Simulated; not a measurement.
# H₅InN₂O: single points with varied inputs

Aim: run H₅InN₂O under a spread of inputs, and see what each costs and gives.

Computed with an electronic-structure code, Gaussian basis. Level: the settings change from run to run.

## (1) The relaxed structure

An earlier PBE0-D4 in a triple-zeta def2 set relaxation fixed the geometry. In takes a core potential in def2 sets; no spin-orbit term is included.

SMILES `[NH2][In]([NH2])[OH]`, 9 atoms, charge 0, spin multiplicity 1.

Atoms are counted from 1 here; the program's logs count them from 0.

Bond lengths: N1–In2 2.022 Å, N1–H5 1.010 Å, N1–H6 1.011 Å, In2–N3 2.014 Å, In2–O4 1.990 Å, N3–H7 1.010 Å, N3–H8 1.011 Å, O4–H9 0.959 Å. Angles: In2–N1–H5 116.2°, In2–N1–H6 115.5°, H5–N1–H6 108.4°, N1–In2–N3 126.9°, N1–In2–O4 118.4°, N3–In2–O4 113.7°, In2–N3–H7 116.8°, In2–N3–H8 114.4°, H7–N3–H8 108.8°, In2–O4–H9 113.4°.

## (2) PBE0/def2-TZVP

Options: unrestricted orbitals, the search for lower states set to full.

in.yaml

```yaml
crystal:
  periodic: [false, false, false]
  atoms:
    - {symbol: N, position_ang: [0.929345, 0.243559, -1.615500]}
    - {symbol: In, position_ang: [-0.115675, 0.133522, 0.112486]}
    - {symbol: N, position_ang: [0.261329, -1.077325, 1.677101]}
    - {symbol: O, position_ang: [-1.447773, 1.558398, 0.505188]}
    - {symbol: H, position_ang: [1.359335, -0.614016, -1.932666]}
    - {symbol: H, position_ang: [0.439692, 0.661389, -2.394460]}
    - {symbol: H, position_ang: [0.553826, -2.019787, 1.462500]}
    - {symbol: H, position_ang: [-0.479593, -1.115317, 2.363432]}
    - {symbol: H, position_ang: [-1.500486, 2.229576, -0.178081]}
basis:
  gaussian: {orbitals: def2-TZVP}
magnetization: {spin_polarized: true, initial_magnetization: 0}
hamiltonian: {xc: {name: PBE0}}
scf: {lower_state_search: full}
```

The run is started by

```
$ dft run in.yaml --threads 4 --pin off --events-out ev --progress --plain --max-ram 10444MiB
```

Standard output:

```text
Functional definition: PBE0
  name "PBE0"
  cite "Adamo & Barone, J. Chem. Phys. 110, 6158 (1999) doi:10.1063/1.478522"
  cite "Perdew, Burke & Ernzerhof, Phys. Rev. Lett. 77, 3865 (1996) doi:10.1103/PhysRevLett.77.3865"
  parent pbe
  parameter a = 0.25
  parameter kappa = 0.804
  parameter beta = 0.06672455060314922
  exchange = (1 - a)*pbe_x(kappa = kappa, mu = beta*pi^2/3) + a*exact_x
  correlation = pbe_c(beta = beta)
1162 factors; their error is unknown
mean field evaluation 1: about -10260.5230 eV, gradient 7.3e1 eV
mean field evaluation 2: about -10220.8378 eV, gradient 1.2e2 eV
mean field evaluation 4: about -10279.3048 eV, gradient 9.9e0 eV
mean field evaluation 8: about -10279.6658 eV, gradient 2.4e-1 eV
mean field evaluation 16: about -10279.7124 eV, gradient 2.3e-4 eV
mean field evaluation 32: about -10250.7263 eV, gradient 5.2e1 eV
mean field -10279.71242081 eV, -377.7724636256 hartree, gradient 5.0e-5 eV, S^2 0.000000; 0 other end points of the search recorded, 0 dependent functions left out
reference -10279.71246570 eV, -377.7724652749 hartree; 24, 24 occupied and 149, 149 virtual orbitals, 1162 factors
Total energy: -10279.71246570 eV, -377.7724652749 hartree
```

Wall time 5 s (4 threads of Arm Neoverse V1, shared host); peak memory 0.62 GiB.

⟨S²⟩ 0.000.

## (3) B2GP-PLYP/x2c-TZVPPall

Options: relativity set to none, high accuracy.

Edit in.yaml of step 2 so:

```diff
@@ -13,5 +13,4 @@
 basis:
-  gaussian: {orbitals: def2-TZVP}
-magnetization: {spin_polarized: true, initial_magnetization: 0}
-hamiltonian: {xc: {name: PBE0}}
-scf: {lower_state_search: full}
+  gaussian: {orbitals: x2c-TZVPPall}
+hamiltonian: {xc: {name: B2GP-PLYP}, pseudopotentials: {relativity: none}}
+accuracy: high
```

Same command.

Standard output:

```text
Functional definition: B2GP-PLYP
  name "B2GP-PLYP"
  cite "Karton, Tarnopolsky, Lamère, Schatz & Martin, J. Phys. Chem. A 112, 12868 (2008) doi:10.1021/jp801805p"
  cite "Becke, Phys. Rev. A 38, 3098 (1988) doi:10.1103/PhysRevA.38.3098"
  cite "Lee, Yang & Parr, Phys. Rev. B 37, 785 (1988) doi:10.1103/PhysRevB.37.785"
  parameter a = 0.65
  parameter c = 0.36
  exchange = (1 - a)*b88_x + a*exact_x
  correlation = (1 - c)*lyp_c + c*(mp2_os + mp2_ss)
4047 factors; integrals over basis functions are off by at most 1.5e-7 eV
mean field evaluation 1: about -158446.2742 eV, gradient 8.0e1 eV
mean field evaluation 2: about -158446.3583 eV, gradient 7.9e1 eV
mean field evaluation 4: about -158457.6263 eV, gradient 5.5e0 eV
mean field evaluation 8: about -158457.6929 eV, gradient 6.4e-1 eV
mean field evaluation 16: about -158457.6936 eV, gradient 2.7e-4 eV
mean field -158457.69359221 eV, -5823.2128330312 hartree, gradient 4.9e-8 eV, S^2 0.000000; 0 other end points of the search recorded, 0 dependent functions left out
21 core orbitals not correlated: weight in the atoms' cores, before any rotation towards them, 1.000 or more for the frozen orbitals, at most 0.000 for the correlated occupied ones
reference -158457.69361317 eV, -5823.2128338016 hartree; 17, 17 occupied and 185, 185 virtual orbitals, 4047 factors
second order -30.37667833 eV of doubles, -0.00000000 eV of singles
WARN: the results are in doubt because the basis set is contracted for relativity, which is off
Total energy: -158468.62921737 eV, -5823.6147098435 hartree
In doubt: the basis set is contracted for relativity, which is off
```

Wall time 20 s (4 threads of Arm Neoverse V1, shared host); peak memory 1.4 GiB.

## (4) wB97X/def2-SVPD

Options: a grid of angular degree 47.

Edit in.yaml of step 3 so:

```diff
@@ -13,4 +13,4 @@
 basis:
-  gaussian: {orbitals: x2c-TZVPPall}
-hamiltonian: {xc: {name: B2GP-PLYP}, pseudopotentials: {relativity: none}}
-accuracy: high
+  gaussian: {orbitals: def2-SVPD, final_grid: {core_spheres: 20, valence_spheres: 16, degree: 47}}
+hamiltonian: {xc: {name: wB97X}}
+output: {forces: true}
```

The command is unchanged.

Standard output:

```text
Functional definition: wB97X
  name "wB97X"
  cite "Chai & Head-Gordon, J. Chem. Phys. 128, 084106 (2008) doi:10.1063/1.2834918"
  cite "Becke, J. Chem. Phys. 107, 8554 (1997) doi:10.1063/1.475007"
  parameter omega = 0.3/bohr
  parameter cx = 0.157706
  parameter cx1 = 0.726479
  parameter cx2 = 1.04760
  parameter cx3 = -5.70635
  parameter cx4 = 13.2794
  parameter css1 = -4.33879
  parameter css2 = 18.2308
  parameter css3 = -31.7430
  parameter css4 = 17.2901
  parameter cos1 = 2.37031
  parameter cos2 = -11.3995
  parameter cos3 = 6.58405
  parameter cos4 = -3.78132
  # The coefficients of nought are those of the uniform gas.
  exchange = spin_sum(e_x_unif_sr(omega)*poly(b97_u_x, 1 - cx, cx1, cx2, cx3, cx4)) + cx*exact_x_sr(omega)
      + exact_x_lr(omega)
  correlation = spin_sum(e_c_pw_same_spin*poly(b97_u_same, 1, css1, css2, css3, css4))
      + integral(e_c_pw_opposite_spin*poly(b97_u_opposite, 1, cos1, cos2, cos3, cos4))
1430 factors; integrals over basis functions are off by at most 1.1e-3 eV
483 factors; integrals over basis functions are off by at most 7.1e-6 eV
mean field evaluation 1: about -10267.6892 eV, gradient 7.7e1 eV
mean field evaluation 2: about -10264.1498 eV, gradient 8.9e1 eV
mean field evaluation 4: about -10279.2404 eV, gradient 3.5e0 eV
mean field evaluation 8: about -10279.2967 eV, gradient 1.1e-1 eV
mean field evaluation 16: about -10279.2968 eV, gradient 6.4e-5 eV
mean field -10279.29677473 eV, -377.7571889136 hartree, gradient 6.4e-5 eV, S^2 0.000000; 0 other end points of the search recorded, 0 dependent functions left out
the calculation of the forces begins
reference -10279.29672798 eV, -377.7571871956 hartree; 24, 24 occupied and 111, 111 virtual orbitals, 1430 factors
Total energy: -10279.29672798 eV, -377.7571871956 hartree
Atom 0 at     0.929345     0.243559    -1.615500 Å, force    -0.062259    -0.058672    -0.024456 eV/Å
Atom 1 at    -0.115675     0.133522     0.112486 Å, force     0.253918    -0.074818     0.053032 eV/Å
Atom 2 at     0.261329    -1.077325     1.677101 Å, force    -0.056351    -0.061743    -0.032206 eV/Å
Atom 3 at    -1.447773     1.558398     0.505188 Å, force    -0.239926     0.277031    -0.003634 eV/Å
Atom 4 at     1.359335    -0.614016    -1.932666 Å, force     0.160461    -0.105310    -0.094020 eV/Å
Atom 5 at     0.439692     0.661389    -2.394460 Å, force    -0.005081     0.120811    -0.176769 eV/Å
Atom 6 at     0.553826    -2.019787     1.462500 Å, force     0.122126    -0.180044     0.045723 eV/Å
Atom 7 at    -0.479593    -1.115317     2.363432 Å, force    -0.071348    -0.012578     0.200190 eV/Å
Atom 8 at    -1.500486     2.229576    -0.178081 Å, force    -0.101541     0.095322     0.032140 eV/Å
Dipole moment:    -0.005722    -0.396253    -0.437329 e Å
```

It took 4.3 s on 4 threads of Arm Neoverse V1, shared host.

Largest force 0.367 eV/Å, dipole 2.83 D.

## (5) SPW92/def2-mTZVP

This run has unrestricted orbitals, finite nuclei, a point charge of -1.00 e beside it.

Edit in.yaml of step 4 so:

```diff
@@ -13,4 +13,4 @@
 basis:
-  gaussian: {orbitals: def2-SVPD, final_grid: {core_spheres: 20, valence_spheres: 16, degree: 47}}
-hamiltonian: {xc: {name: wB97X}}
-output: {forces: true}
+  gaussian: {orbitals: def2-mTZVP, nuclear_model: gaussian, point_charges: [{charge: -1.00, position_ang: [4.199, 0.102, 0.028]}]}
+magnetization: {spin_polarized: true, initial_magnetization: 0}
+hamiltonian: {xc: {name: SPW92}}
```

Same command.

Standard output:

```text
Functional definition: SPW92
  name "SPW92"
  cite "Dirac, Proc. Camb. Phil. Soc. 26, 376 (1930) doi:10.1017/S0305004100016108"
  cite "Slater, Phys. Rev. 81, 385 (1951) doi:10.1103/PhysRev.81.385"
  cite "Perdew & Wang, Phys. Rev. B 45, 13244 (1992) doi:10.1103/PhysRevB.45.13244"
  exchange = slater_x
  correlation = pw_c
1012 factors; their error is unknown
mean field evaluation 1: about -10207.0103 eV, gradient 9.0e1 eV
mean field evaluation 2: about -10059.4232 eV, gradient 1.7e2 eV
mean field evaluation 4: about -10235.8606 eV, gradient 1.2e1 eV
mean field evaluation 8: about -10236.3926 eV, gradient 2.4e-1 eV
mean field evaluation 16: about -10236.3697 eV, gradient 1.9e-4 eV
mean field -10236.36969586 eV, -376.1796478623 hartree, gradient 6.7e-5 eV, S^2 0.000000; 0 other end points of the search recorded, 0 dependent functions left out
reference -10236.36975901 eV, -376.1796501829 hartree; 24, 24 occupied and 89, 89 virtual orbitals, 1012 factors
Total energy: -10236.36975901 eV, -376.1796501829 hartree
```

It took 0.85 s on 4 threads of Arm Neoverse V1, shared host.

⟨S²⟩ 0.000.

## (6) PBE0/def2-TZVPP

Set apart from the defaults: D4 dispersion, high accuracy.

Edit in.yaml of step 5 so:

```diff
@@ -13,4 +13,5 @@
 basis:
-  gaussian: {orbitals: def2-mTZVP, nuclear_model: gaussian, point_charges: [{charge: -1.00, position_ang: [4.199, 0.102, 0.028]}]}
-magnetization: {spin_polarized: true, initial_magnetization: 0}
-hamiltonian: {xc: {name: SPW92}}
+  gaussian: {orbitals: def2-TZVPP}
+hamiltonian: {xc: {name: PBE0}, dispersion: d4}
+accuracy: high
+output: {forces: true}
```

Launched as before.

Standard output:

```text
Functional definition: PBE0
  name "PBE0"
  cite "Adamo & Barone, J. Chem. Phys. 110, 6158 (1999) doi:10.1063/1.478522"
  cite "Perdew, Burke & Ernzerhof, Phys. Rev. Lett. 77, 3865 (1996) doi:10.1103/PhysRevLett.77.3865"
  parent pbe
  parameter a = 0.25
  parameter kappa = 0.804
  parameter beta = 0.06672455060314922
  exchange = (1 - a)*pbe_x(kappa = kappa, mu = beta*pi^2/3) + a*exact_x
  correlation = pbe_c(beta = beta)
3950 factors; integrals over basis functions are off by at most 9.5e-8 eV
mean field evaluation 1: about -10260.5911 eV, gradient 1.0e2 eV
mean field evaluation 2: about -10220.7962 eV, gradient 1.6e2 eV
mean field evaluation 4: about -10279.4170 eV, gradient 1.4e1 eV
mean field evaluation 8: about -10279.8601 eV, gradient 5.6e-1 eV
mean field evaluation 16: about -10279.8606 eV, gradient 3.6e-5 eV
mean field -10279.86064873 eV, -377.7779109010 hartree, gradient 2.8e-8 eV, S^2 0.000000; 0 other end points of the search recorded, 0 dependent functions left out
the calculation of the forces begins
reference -10279.86065345 eV, -377.7779110746 hartree; 24, 24 occupied and 189, 189 virtual orbitals, 3950 factors
Total energy: -10279.98258959 eV, -377.7823921449 hartree
Atom 0 at     0.929345     0.243559    -1.615500 Å, force     0.002776    -0.005134    -0.006834 eV/Å
Atom 1 at    -0.115675     0.133522     0.112486 Å, force     0.001123    -0.004019    -0.010056 eV/Å
Atom 2 at     0.261329    -1.077325     1.677101 Å, force    -0.005914    -0.005597     0.007805 eV/Å
Atom 3 at    -1.447773     1.558398     0.505188 Å, force    -0.000745     0.071706    -0.070855 eV/Å
Atom 4 at     1.359335    -0.614016    -1.932666 Å, force    -0.022381     0.029765    -0.004224 eV/Å
Atom 5 at     0.439692     0.661389    -2.394460 Å, force     0.019780    -0.027029     0.019657 eV/Å
Atom 6 at     0.553826    -2.019787     1.462500 Å, force    -0.021626     0.027516     0.015867 eV/Å
Atom 7 at    -0.479593    -1.115317     2.363432 Å, force     0.026742    -0.017461    -0.024846 eV/Å
Atom 8 at    -1.500486     2.229576    -0.178081 Å, force     0.000244    -0.069746     0.073486 eV/Å
Dipole moment:    -0.013346    -0.375496    -0.419301 e Å
```

It took 15 s on 4 threads of Arm Neoverse V1, shared host; peak memory 1.2 GiB.

Largest force 0.101 eV/Å, dipole 2.70 D.

(Part 1 of 2 ends here.)
